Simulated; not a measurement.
# KCaInWO6: a kick along a soft mode, part 2 of 3

This session takes KCaInWO6 and sets out to push the atoms along a low mode and relax.

DFT PBEsol, scalar-relativistic, plane waves, PAW.

**7. Relaxing from there**

Input file input.yaml:

```yaml
crystal:
  lattice:
    - [0.0, 4.0235138778, 4.0235138778]
    - [4.0235138778, 0.0, 4.0235138778]
    - [4.0235138778, 4.0235138778, 0.0]
  atoms:
    - { symbol: K, position: [0.7501525865, 0.7498474135, 0.7501525865] }
    - { symbol: Ca, position: [0.2686404228, 0.2313595772, 0.2686404228] }
    - { symbol: In, position: [2.78948e-05, -2.78948e-05, 2.78948e-05] }
    - { symbol: W, position: [0.4987609147, 0.5012390853, 0.4987609147] }
    - { symbol: O, position: [0.7271674153, 0.2667042641, 0.2591540175] }
    - { symbol: O, position: [0.2591540175, 0.7469743031, 0.7271674153] }
    - { symbol: O, position: [0.7271674153, 0.7469743031, 0.2591540175] }
    - { symbol: O, position: [0.2591540175, 0.2667042641, 0.7271674153] }
    - { symbol: O, position: [0.2600927347, 0.7399072653, 0.2600927347] }
    - { symbol: O, position: [0.7342344531, 0.2657655469, 0.7342344531] }
basis:
  ecutwfc: 420
kpoints:
  mp_grid: { grid: [6, 6, 6] }
hamiltonian:
  xc: pbesol
scf:
  occupations: { method: gaussian, width: 0.05 }
output:
  forces: true
  stress: true
  eigenvalues: true
relax:
  adjacent_minimum: "off"
  f_tol: 0.008
  max_steps: 80
  cell: { stress_tol: 0.08 }
```

Started as:

```
$ dft run input.yaml --threads 2 --pin off --max-ram 5120MiB --backend cpu --events-out ev --progress --plain --runs-dir out
```

The log of the run:

```text
Warning: RAYON_NUM_THREADS=2 ignored (pool sized by the plan → 2); use --threads N
Engine: dft, x86_64-unknown-linux-gnu
Pseudopotentials: kind: paw
Pseudopotential: K, paw, valence charge 9, recommended cutoff 420 eV (normal), K.paw
Pseudopotential: Ca, paw, valence charge 10, recommended cutoff 420 eV (normal), Ca.paw
Pseudopotential: In, paw, valence charge 13, recommended cutoff 420 eV (normal), In.paw
Pseudopotential: W, paw, valence charge 14, recommended cutoff 420 eV (normal), W.paw
Pseudopotential: O, paw, valence charge 6, recommended cutoff 420 eV (normal), O.paw
Functional definition: PBEsol
  exchange = pbesol_x
  correlation = pbesol_c
Crystal: 10 atoms, lattice volume = 130.271 Å³
Basis set: ecut = 420 eV, 2637 PW (Γ), exchange–correlation on 80×80×80 points (8 copies of the dense FFT grid, shifted against one another)
Bands: 51, of which v1, the nominal top of the filled ones, is band 41 counted from 1 (40 counted from 0)
Symmetry: 4 space group operations
Space group: Imm2 (ITA 44), of the structure as read, at distance tolerance 5.1e-5 Å
k-points: 46 of 216 (time reversal used)
Non-local potential: K, projectors of the file, l = 0: 3, l = 1: 2, l = 2: 2
Non-local potential: Ca, projectors of the file, l = 0: 3, l = 1: 2, l = 2: 2
Non-local potential: In, projectors of the file, l = 0: 2, l = 1: 2, l = 2: 2, l = 3: 2
Non-local potential: W, projectors of the file, l = 0: 3, l = 1: 2, l = 2: 2, l = 3: 1
Non-local potential: O, projectors of the file, l = 0: 2, l = 1: 2, l = 2: 1
PAW form: soft (Blöchl's): semilocal exchange-correlation on the pseudo side does not see the compensation charge
PAW frozen core: K, regenerated for the run's functional, and the local potential with it (the file was generated under x = pbe(κ = 0.804, μ = 0.2195149727645171), c = pbe(β = 0.06672455060314922))
PAW frozen core: Ca, regenerated for the run's functional, and the local potential with it (the file was generated under x = pbe(κ = 0.804, μ = 0.2195149727645171), c = pbe(β = 0.06672455060314922))
PAW frozen core: In, regenerated for the run's functional, and the local potential with it (the file was generated under x = pbe(κ = 0.804, μ = 0.2195149727645171), c = pbe(β = 0.06672455060314922))
PAW frozen core: W, regenerated for the run's functional, and the local potential with it (the file was generated under x = pbe(κ = 0.804, μ = 0.2195149727645171), c = pbe(β = 0.06672455060314922))
PAW frozen core: O, regenerated for the run's functional, and the local potential with it (the file was generated under x = pbe(κ = 0.804, μ = 0.2195149727645171), c = pbe(β = 0.06672455060314922))
PAW one-centre angular grid: K, 110 points (default); XC on 64 Gauss nodes
PAW one-centre angular grid: Ca, 110 points (default); XC on 64 Gauss nodes
PAW one-centre angular grid: In, 590 points (default); XC on 64 Gauss nodes
PAW one-centre angular grid: W, 590 points (default); XC on 64 Gauss nodes
PAW one-centre angular grid: O, 110 points (default); XC on 64 Gauss nodes
Initial density: superposition of atomic densities (neutral atoms: chi_scale 0, normalization atom), corrected by the library's trained network
Initial wavefunctions: pseudopotential atomic-orbital guess
Functional: x = pbesol(κ = 0.804, μ = 0.12345679012345678), c = pbesol(β = 0.046)
SCF iter   1: F=—  HF=-22463.602613 eV  |F-HF|=—  |Δ(HF+E_count)|=         —  Δρ=1.62e-2  dr2=2.84e-1  ethr=1.77e-3  ⟨swp⟩=8.6  Hψ=10831  notcnv=0  defer=14
preconditioner: auto → Resta (q_TF=auto, 2.526 Å⁻¹)  ε∞=4.7  [insulator: Δε(μ)=2.919 eV  Ē_g=14.321 eV  σ=0.050 eV  W_gap=1.00  n_scr=26 (ndim 8)  ℏωp=27.6 eV  f_vac=0.015  D(μ)=0.00/eV (n_scr^D=0)  ε∞_Penn≈4.7]
SCF iter   2: F=—  HF=-22463.536825 eV  |F-HF|=—  |Δ(HF+E_count)|=   6.58e-2  Δρ=4.15e-3  dr2=2.44e-2  ethr=3.46e-4  ⟨swp⟩=2.1  Hψ=4351  notcnv=0  defer=61
SCF iter   3: F=—  HF=-22463.532456 eV  |F-HF|=—  |Δ(HF+E_count)|=   4.37e-3  Δρ=1.46e-3  dr2=2.72e-3  ethr=2.98e-5  ⟨swp⟩=2.0  Hψ=3346  notcnv=0  defer=61
SCF iter   4: F=—  HF=-22463.532226 eV  |F-HF|=—  |Δ(HF+E_count)|=   2.29e-4  Δρ=4.71e-4  dr2=2.81e-4  ethr=3.32e-6  ⟨swp⟩=3.0  Hψ=4241  notcnv=0  defer=61
SCF iter   5: F=—  HF=-22463.532296 eV  |F-HF|=—  |Δ(HF+E_count)|=   6.93e-5  Δρ=1.82e-4  dr2=4.31e-5  ethr=3.43e-7  ⟨swp⟩=2.0  Hψ=3030  notcnv=0  defer=61
SCF iter   6: F=—  HF=-22463.532299 eV  |F-HF|=—  |Δ(HF+E_count)|=   2.83e-6  Δρ=9.65e-5  dr2=1.18e-5  ethr=5.25e-8  ⟨swp⟩=2.0  Hψ=3710  notcnv=0  defer=61
SCF iter   7: F=—  HF=-22463.532298 eV  |F-HF|=—  |Δ(HF+E_count)|=   4.80e-7  Δρ=2.42e-5  dr2=1.08e-6  ethr=1.44e-8  ⟨swp⟩=2.0  Hψ=3062  notcnv=0  defer=61
SCF iter   8: F=—  HF=-22463.532298 eV  |F-HF|=—  |Δ(HF+E_count)|=   3.16e-7  Δρ=1.20e-5  dr2=1.93e-7  ethr=1.32e-9  ⟨swp⟩=2.0  Hψ=3587  notcnv=0  defer=61
SCF iter   9: F=-22463.532298 eV  HF=-22463.532298 eV  |F-HF|=1.45e-8  |Δ(HF+E_count)|=   1.22e-8  Δρ=4.79e-6  dr2=2.62e-8  ethr=1.22e-10  ⟨swp⟩=11.9  Hψ=10031  notcnv=0
SCF 1 converged in 9 iterations: F = -22463.532298 eV  dr2 = 2.62e-8
relax step   1: F+E_penalty+E_count = -22463.53229835 eV  Δ(F+E_penalty+E_count) = +0.000e0 eV  max|allowed force component| = 2.783e-1 eV/Å  Δτ_max = 0.0000 Å  P = +0.161 GPa  Ω = 130.271 Å³  (9 SCF iters, dr2 threshold 1.00e-7 eV, accepted)
Crystal: 10 atoms, lattice volume = 130.665 Å³
Basis set: ecut = 420 eV, 2601 PW (Γ), exchange–correlation on 80×80×80 points (8 copies of the dense FFT grid, shifted against one another)
Initial density: handed on by an earlier stage of this run
Initial wavefunctions: those handed on with the density
iter 1 solved again at ethr=1.29e-4 eV; its pass at ethr=3.10e-3 eV (dr2=1.06e-1 eV) is discarded
SCF iter   1: F=—  HF=-22463.608801 eV  |F-HF|=—  |Δ(HF+E_count)|=         —  Δρ=7.15e-3  dr2=1.10e-1  ethr=1.29e-4  ⟨swp⟩=1.5  Hψ=12057  notcnv=0
preconditioner: auto → Resta (q_TF=auto, 2.524 Å⁻¹)  ε∞=4.6  [insulator: Δε(μ)=3.045 eV  Ē_g=14.438 eV  σ=0.050 eV  W_gap=1.00  n_scr=26 (ndim 8)  ℏωp=27.6 eV  f_vac=0.015  D(μ)=0.00/eV (n_scr^D=0)  ε∞_Penn≈4.6]
SCF iter   2: F=—  HF=-22463.578395 eV  |F-HF|=—  |Δ(HF+E_count)|=   3.04e-2  Δρ=3.54e-3  dr2=2.92e-2  ethr=1.29e-4  ⟨swp⟩=2.0  Hψ=4398  notcnv=0
SCF iter   3: F=—  HF=-22463.568925 eV  |F-HF|=—  |Δ(HF+E_count)|=   9.47e-3  Δρ=1.85e-3  dr2=4.78e-3  ethr=3.57e-5  ⟨swp⟩=2.0  Hψ=4403  notcnv=0
SCF iter   4: F=—  HF=-22463.568071 eV  |F-HF|=—  |Δ(HF+E_count)|=   8.55e-4  Δρ=8.37e-4  dr2=8.98e-4  ethr=5.83e-6  ⟨swp⟩=2.0  Hψ=3697  notcnv=0
SCF iter   5: F=—  HF=-22463.567949 eV  |F-HF|=—  |Δ(HF+E_count)|=   1.21e-4  Δρ=2.08e-4  dr2=5.73e-5  ethr=1.10e-6  ⟨swp⟩=2.0  Hψ=3080  notcnv=0
SCF iter   6: F=—  HF=-22463.567982 eV  |F-HF|=—  |Δ(HF+E_count)|=   3.27e-5  Δρ=1.46e-4  dr2=2.61e-5  ethr=6.99e-8  ⟨swp⟩=2.0  Hψ=3952  notcnv=0
SCF iter   7: F=-22463.567980 eV  HF=-22463.567979 eV  |F-HF|=6.38e-7  |Δ(HF+E_count)|=   3.01e-6  Δρ=2.27e-5  dr2=7.78e-7  ethr=1.22e-9  ⟨swp⟩=6.0  Hψ=12038  notcnv=0
SCF 2 converged in 7 iterations: F = -22463.567980 eV  dr2 = 7.78e-7
relax step   2: F+E_penalty+E_count = -22463.56797974 eV  Δ(F+E_penalty+E_count) = -3.568e-2 eV  max|allowed force component| = 2.856e-1 eV/Å  Δτ_max = 0.1172 Å  P = +0.079 GPa  Ω = 130.665 Å³  energy of the carried Pulay correction = -1.529e-3 eV  (7 SCF iters, dr2 threshold 1.00e-6 eV, accepted)
Crystal: 10 atoms, lattice volume = 131.085 Å³
Basis set: ecut = 420 eV, 2585 PW (Γ), exchange–correlation on 80×80×80 points (8 copies of the dense FFT grid, shifted against one another)
iter 1 solved again at ethr=3.83e-4 eV; its pass at ethr=3.10e-3 eV (dr2=3.14e-1 eV) is discarded
SCF iter   1: F=—  HF=-22463.720662 eV  |F-HF|=—  |Δ(HF+E_count)|=         —  Δρ=1.19e-2  dr2=3.20e-1  ethr=3.83e-4  ⟨swp⟩=1.8  Hψ=13238  notcnv=0
preconditioner: auto → Resta (q_TF=auto, 2.523 Å⁻¹)  ε∞=4.6  [insulator: Δε(μ)=2.929 eV  Ē_g=14.546 eV  σ=0.050 eV  W_gap=1.00  n_scr=26 (ndim 8)  ℏωp=27.5 eV  f_vac=0.026  D(μ)=0.00/eV (n_scr^D=0)  ε∞_Penn≈4.6]
SCF iter   2: F=—  HF=-22463.632911 eV  |F-HF|=—  |Δ(HF+E_count)|=   8.78e-2  Δρ=5.90e-3  dr2=8.28e-2  ethr=3.83e-4  ⟨swp⟩=3.0  Hψ=4630  notcnv=0
SCF iter   3: F=—  HF=-22463.608589 eV  |F-HF|=—  |Δ(HF+E_count)|=   2.43e-2  Δρ=4.40e-3  dr2=2.54e-2  ethr=1.01e-4  ⟨swp⟩=3.0  Hψ=4641  notcnv=0
SCF iter   4: F=—  HF=-22463.603474 eV  |F-HF|=—  |Δ(HF+E_count)|=   5.12e-3  Δρ=1.12e-3  dr2=1.74e-3  ethr=3.10e-5  ⟨swp⟩=2.0  Hψ=4080  notcnv=0
SCF iter   5: F=—  HF=-22463.603365 eV  |F-HF|=—  |Δ(HF+E_count)|=   1.09e-4  Δρ=3.06e-4  dr2=1.34e-4  ethr=2.13e-6  ⟨swp⟩=2.0  Hψ=3849  notcnv=0
SCF iter   6: F=—  HF=-22463.603479 eV  |F-HF|=—  |Δ(HF+E_count)|=   1.14e-4  Δρ=1.92e-4  dr2=5.27e-5  ethr=1.64e-7  ⟨swp⟩=2.0  Hψ=3992  notcnv=0
SCF iter   7: F=—  HF=-22463.603476 eV  |F-HF|=—  |Δ(HF+E_count)|=   2.98e-6  Δρ=5.26e-5  dr2=4.07e-6  ethr=6.43e-8  ⟨swp⟩=2.0  Hψ=3617  notcnv=0
SCF iter   8: F=-22463.603479 eV  HF=-22463.603479 eV  |F-HF|=1.38e-7  |Δ(HF+E_count)|=   2.60e-6  Δρ=1.90e-5  dr2=6.47e-7  ethr=1.22e-9  ⟨swp⟩=8.6  Hψ=10950  notcnv=0
SCF 3 converged in 8 iterations: F = -22463.603479 eV  dr2 = 6.47e-7
relax step   3: F+E_penalty+E_count = -22463.60347855 eV  Δ(F+E_penalty+E_count) = -3.550e-2 eV  max|allowed force component| = 6.819e-1 eV/Å  Δτ_max = 0.1954 Å  P = +0.896 GPa  Ω = 131.085 Å³  energy of the carried Pulay correction = -3.151e-3 eV  (8 SCF iters, dr2 threshold 1.00e-6 eV, accepted)
[... from here on, the SCF cycles and remarks between the steps are left out ...]
relax step   4: F+E_penalty+E_count = -22463.62929932 eV  Δ(F+E_penalty+E_count) = -2.582e-2 eV  max|allowed force component| = 5.450e-1 eV/Å  Δτ_max = 0.0259 Å  P = +0.140 GPa  Ω = 131.630 Å³  energy of the carried Pulay correction = -5.251e-3 eV  (7 SCF iters, dr2 threshold 1.00e-6 eV, accepted)
relax step   5: F+E_penalty+E_count = -22463.64274138 eV  Δ(F+E_penalty+E_count) = -1.344e-2 eV  max|allowed force component| = 2.415e-1 eV/Å  Δτ_max = 0.0341 Å  P = -0.305 GPa  Ω = 131.865 Å³  energy of the carried Pulay correction = -6.154e-3 eV  (7 SCF iters, dr2 threshold 1.00e-6 eV, accepted)
relax step   6: F+E_penalty+E_count = -22463.64565658 eV  Δ(F+E_penalty+E_count) = -2.915e-3 eV  max|allowed force component| = 9.688e-2 eV/Å  Δτ_max = 0.0153 Å  P = +0.292 GPa  Ω = 131.832 Å³  energy of the carried Pulay correction = -6.026e-3 eV  (6 SCF iters, dr2 threshold 1.00e-6 eV, accepted)
relax step   7: F+E_penalty+E_count = -22463.64598078 eV  Δ(F+E_penalty+E_count) = -3.242e-4 eV  max|allowed force component| = 1.948e-2 eV/Å  Δτ_max = 0.0097 Å  P = -0.024 GPa  Ω = 131.906 Å³  energy of the carried Pulay correction = -6.311e-3 eV  (6 SCF iters, dr2 threshold 5.87e-7 eV, accepted)
relax step   8: F+E_penalty+E_count = -22463.64599327 eV  Δ(F+E_penalty+E_count) = -1.249e-5 eV  max|allowed force component| = 4.691e-3 eV/Å  Δτ_max = 0.0052 Å  P = -0.008 GPa  Ω = 131.922 Å³  energy of the carried Pulay correction = -6.372e-3 eV  (7 SCF iters, dr2 threshold 2.37e-8 eV, accepted)
relax step   9: F+E_penalty+E_count = -22463.65479203 eV  Δ(F+E_penalty+E_count) = -8.799e-3 eV  max|allowed force component| = 5.065e-3 eV/Å  Δτ_max = 0.0000 Å  P = +0.095 GPa  Ω = 131.922 Å³  stress off target by 2.25e-1 GPa  SCF on the basis re-selected at this cell (its energy is not comparable with the rows above)  (7 SCF iters)
relax step  10: F+E_penalty+E_count = -22463.65441878 eV  Δ(F+E_penalty+E_count) = +3.733e-4 eV  max|allowed force component| = 1.029e-2 eV/Å  Δτ_max = 0.0018 Å  P = -0.027 GPa  Ω = 132.049 Å³  energy of the carried Pulay correction = -5.015e-4 eV  (6 SCF iters, dr2 threshold 1.27e-7 eV, accepted)
relax step  11: F+E_penalty+E_count = -22463.65449384 eV  Δ(F+E_penalty+E_count) = -7.506e-5 eV  max|allowed force component| = 3.684e-3 eV/Å  Δτ_max = 0.0019 Å  P = -0.009 GPa  Ω = 132.040 Å³  energy of the carried Pulay correction = -4.627e-4 eV  (6 SCF iters, dr2 threshold 2.50e-8 eV, accepted)
iter 1 solved again at ethr=1.97e-7 eV; its pass at ethr=3.10e-3 eV (dr2=1.61e-4 eV) is discarded
SCF iter   1: F=—  HF=-22463.654910 eV  |F-HF|=—  |Δ(HF+E_count)|=         —  Δρ=4.28e-5  dr2=8.31e-8  ethr=1.97e-7  ⟨swp⟩=3.1  Hψ=16945  notcnv=0
eigensolver tolerance schedule: the retry pair's looser diagonalisation over-reported the residual by 1940.95 of it (diagonalisation noise at 0.14 of the residual, at the tolerance the schedule requests for it); recorded, not acted on — ethr = c·dr2/N_el stays at c = 1.0e-1
SCF iter   2: F=—  HF=-22463.654925 eV  |F-HF|=—  |Δ(HF+E_count)|=   1.51e-5  Δρ=2.16e-5  dr2=2.39e-8  ethr=1.01e-10  ⟨swp⟩=3.1  Hψ=5217  notcnv=0
SCF iter   3: F=—  HF=-22463.654929 eV  |F-HF|=—  |Δ(HF+E_count)|=   3.94e-6  Δρ=5.62e-6  dr2=9.72e-9  ethr=2.91e-11  ⟨swp⟩=2.0  Hψ=3742  notcnv=0
SCF iter   4: F=—  HF=-22463.654929 eV  |F-HF|=—  |Δ(HF+E_count)|=   2.14e-7  Δρ=4.42e-7  dr2=3.28e-10  ethr=1.19e-11  ⟨swp⟩=2.0  Hψ=3673  notcnv=0
SCF iter   5: F=-22463.654929 eV  HF=-22463.654929 eV  |F-HF|=2.66e-10  |Δ(HF+E_count)|=  1.71e-10  Δρ=2.87e-7  dr2=1.28e-10  ethr=1.00e-12  ⟨swp⟩=5.8  Hψ=8507  notcnv=0
SCF 12 converged in 5 iterations: F = -22463.654929 eV  dr2 = 1.28e-10
relax step  12: F+E_penalty+E_count = -22463.65492901 eV  Δ(F+E_penalty+E_count) = -4.352e-4 eV  max|allowed force component| = 3.631e-3 eV/Å  Δτ_max = 0.0000 Å  P = -0.007 GPa  Ω = 132.040 Å³  stress off target by 1.49e-2 GPa  SCF on the basis re-selected at this cell (its energy is not comparable with the rows above)  (5 SCF iters)
basis re-selected at this cell: Δ(F+E_penalty+E_count) = -4.352e-4 eV, ΔP = +0.002 GPa vs the last step (what re-selecting the basis moved, of the pressure what is left beyond the Pulay correction that the steps carried, after the strain that the cell walked since its last selection, with what the two solves' SCF thresholds leave and, on support functions, any second-order correction that the steps lacked; it is no measure of the basis error at this ecutwfc). This SCF's stress stands 1.49e-2 GPa from its target on what of the cell is left free (relax.cell.stress_tol is 8.00e-2 GPa) and its largest allowed force component is 3.63e-3 eV/Å (relax.f_tol is 8.00e-3 eV/Å): within both
SCF converged after 5 iterations
Free energy (F): -22463.654929 eV
Harris-Foulkes:  -22463.654929 eV  (|F-HF|=2.66e-10)
Internal energy: -22463.654929 eV  (E = F + TS)
E sigma→0 (E₀):  -22463.654929 eV
Fermi energy:    9.688253 eV
--- Per-component energies (eV) ---
  E_band       = -442.801187
  E_kinetic    = 2276.465117
  E_local      = -5437.601532  (includes V_loc(G=0)·N_el)
  E_nonlocal   = 740.630265
  E_hartree    = 1978.453242
  E_xc         = -1183.996997
  E_vxc        = -1232.388732  (∫ρ·V_xc dr)
  E_paw        = -15038.365610  (= ΣΔE_a)
  E_vpaw       = -746.827280  (= ΣTr[D̂ρ^β])
  E_aug_tail   = 0.014614  (compensation charges beyond the density's cutoff)
  E_ewald      = -5800.150127
  E_core_change = 0.896102  (= ΣΔE_core)
  E_smearing   = -0.000000  (= −TS)
  E_closure    = -0.000000  (closes the sum)
  Σ components = -22463.654929   (vs F -22463.654929, Δ=0.00e0)
--- Forces (eV/Å), atoms counted from 1 ---
  atom   1  K      0.00000000     0.00183652    -0.00000000
  atom   2  Ca    -0.00000000    -0.00135172     0.00000000
  atom   3  In     0.00000000     0.00011122     0.00000000
  atom   4  W     -0.00000000     0.00137863    -0.00000000
  atom   5  O     -0.00042451     0.00011875    -0.00239469
  atom   6  O      0.00042451     0.00011875     0.00239469
  atom   7  O      0.00239469     0.00011875     0.00042451
  atom   8  O     -0.00239469     0.00011875    -0.00042451
  atom   9  O     -0.00000000    -0.00363069    -0.00000000
  atom  10  O      0.00000000     0.00118774     0.00000000
  max |Σ_I F_I| component: 6.70e-6 eV/Å
--- Stress (GPa, compression-positive) ---
       -0.012311      -0.000000      -0.002638
       -0.000000       0.003347      -0.000000
       -0.002638      -0.000000      -0.012311
  P = ⅓ Tr σ = -0.0071 GPa (-0.071 kbar)
--- Band table (eV; the first three rows and the last of 46) ---
  k-point 0: bands = ["-66.2347", "-30.7258", "-30.5456", "-30.4963", "-30.4958", "-19.0398", "-11.9538", "-11.8843", "-11.8748", "-9.4790", "-8.8388", "-8.7018", "-8.0137", "-7.9412", "-7.8351", "-4.1635", "-4.1479", "-4.1344", "-4.0148", "-3.9795", "-2.7788", "-2.7649", "-2.7276", "1.4214", "3.8898", "3.9517", "4.0392", "4.4296", "4.4536", "4.6638", "4.8170", "4.9417", "6.8734", "6.9250", "6.9565", "7.3058", "7.3286", "7.3455", "7.9898", "8.1349", "8.2244", "11.2488", "11.4561", "11.4909", "12.3189", "13.8455", "14.2268", "14.3341", "14.4247", "14.4741", "14.9402"]
  k-point 1: bands = ["-66.2347", "-30.7260", "-30.5456", "-30.4963", "-30.4955", "-19.0391", "-11.9575", "-11.8905", "-11.8769", "-9.4132", "-8.8017", "-8.6751", "-8.0939", "-8.0007", "-7.9008", "-4.1594", "-4.1458", "-4.1337", "-3.9555", "-3.9202", "-2.7568", "-2.7542", "-2.6893", "1.6556", "3.7293", "3.7472", "3.9557", "4.0365", "4.1556", "4.5724", "5.4116", "5.4245", "6.7203", "6.7841", "6.9619", "6.9878", "7.3874", "7.3925", "7.8774", "8.0571", "8.1010", "11.3232", "11.5168", "11.5632", "12.7298", "13.8791", "14.2984", "14.3586", "14.5832", "14.6845", "15.1995"]
  k-point 2: bands = ["-66.2347", "-30.7265", "-30.5456", "-30.4964", "-30.4950", "-19.0377", "-11.9657", "-11.9015", "-11.8810", "-9.2538", "-8.7086", "-8.6120", "-8.2808", "-8.1369", "-8.0394", "-4.1517", "-4.1407", "-4.1297", "-3.8386", "-3.8043", "-2.7317", "-2.7193", "-2.6029", "2.2742", "3.1957", "3.3124", "3.6662", "4.0267", "4.1538", "4.3499", "5.9117", "5.9638", "6.1222", "6.4829", "6.7149", "7.0914", "7.4638", "7.5131", "7.6371", "7.8631", "7.9169", "11.3792", "11.5770", "11.7320", "13.5344", "14.0940", "14.4470", "14.5565", "14.7355", "15.1034", "15.6844"]
  k-point 45: bands = ["-66.2347", "-30.7278", "-30.5457", "-30.4963", "-30.4937", "-19.0358", "-11.9977", "-11.8980", "-11.8882", "-9.2535", "-8.8735", "-8.8194", "-8.0270", "-7.9529", "-7.8660", "-4.1448", "-4.1249", "-4.1199", "-4.0711", "-4.0163", "-2.6707", "-2.6125", "-2.5956", "1.3213", "3.6033", "4.2439", "4.3123", "4.4160", "4.9515", "4.9547", "5.0575", "5.4661", "5.8583", "6.4131", "6.4979", "6.5443", "6.9592", "7.0139", "7.3528", "7.3969", "7.9409", "11.1521", "12.2280", "12.2394", "12.2990", "14.4313", "14.5021", "15.2439", "15.2710", "15.3326", "15.4029"]
--- Relaxed structure (10 steps of the walk, 10 accepted, 2 SCFs on fresh bases) ---
  F+E_penalty+E_count = -22463.65492901 eV   max|allowed force component| = 3.631e-3 eV/Å   (the final SCF, on the basis selected at the relaxed cell)
  cell:  # Å, volume = 132.0399 Å³
    - [-0.06765902204288059, 4.058816455540594, 4.033657533106022]
    - [3.9659985110631415, 3.859744314918409e-33, 3.9659985110631415]
    - [4.033657533106022, 4.058816455540594, -0.06765902204288059]
  atoms:
    - { symbol: K, position: [0.7541365945449137, 0.7458634054550868, 0.7541365945449137] }
    - { symbol: Ca, position: [0.30704310385781486, 0.19295689614218514, 0.30704310385781486] }
    - { symbol: In, position: [0.001596445995092951, -0.001596445995092951, 0.001596445995092951] }
    - { symbol: W, position: [0.4978517720772595, 0.5021482279227405, 0.49785177207725956] }
    - { symbol: O, position: [0.7124739105563052, 0.26956797921376996, 0.25630790476886384] }
    - { symbol: O, position: [0.25630790476886406, 0.761650205461061, 0.7124739105563049] }
    - { symbol: O, position: [0.7124739105563049, 0.761650205461061, 0.256307904768864] }
    - { symbol: O, position: [0.25630790476886384, 0.26956797921376996, 0.7124739105563052] }
    - { symbol: O, position: [0.25772396232407474, 0.7422760376759252, 0.25772396232407474] }
    - { symbol: O, position: [0.7286363627505061, 0.27136363724949386, 0.7286363627505061] }
```

Wall time 98 s (2 threads of Intel Xeon 6975P-C (Granite Rapids), shared host); peak memory 0.69 GiB.

Step by step:

| step | energy from step 1 (eV/cell) | largest force component (eV/Å) | pressure (GPa) | volume (Å³) |
| --- | --- | --- | --- | --- |
| 1 | 0.0000 | 0.2783 | 0.16 | 130.27 |
| 2 | -0.0357 | 0.2856 | 0.08 | 130.66 |
| 3 | -0.0712 | 0.6819 | 0.90 | 131.08 |
| 4 | -0.0970 | 0.5450 | 0.14 | 131.63 |
| 5 | -0.1104 | 0.2415 | -0.30 | 131.87 |
| 6 | -0.1134 | 0.0969 | 0.29 | 131.83 |
| 7 | -0.1137 | 0.0195 | -0.02 | 131.91 |
| 8 | -0.1137 | 0.0047 | -0.01 | 131.92 |
| 9 | -0.1225 | 0.0051 | 0.10 | 131.92 |
| 10 | -0.1221 | 0.0103 | -0.03 | 132.05 |
| 11 | -0.1222 | 0.0037 | -0.01 | 132.04 |
| 12 | -0.1226 | 0.0036 | -0.01 | 132.04 |

Step 1 is the start. Steps 9, 12 each repeat the geometry before them on a plane-wave basis chosen anew, so the energy can jump there without any move.

Lengths and angles in the start's conventional setting:

|  | before | after | change |
| --- | --- | --- | --- |
| a (Å) | 5.690 | 5.800 | +1.9 % |
| b (Å) | 5.690 | 5.609 | -1.4 % |
| c (Å) | 8.047 | 8.118 | +0.9 % |
| volume (Å³/atom) | 13.03 | 13.20 | +1.4 % |
| shortest distance (Å) | 1.895 | 1.873 | -1.1 % |
| space group (0.01 Å) | Imm2 | Imm2 | same |

The run keeps the 4 symmetry operations of the start, so it could not have lowered the symmetry.

[end of part 2 of 3]
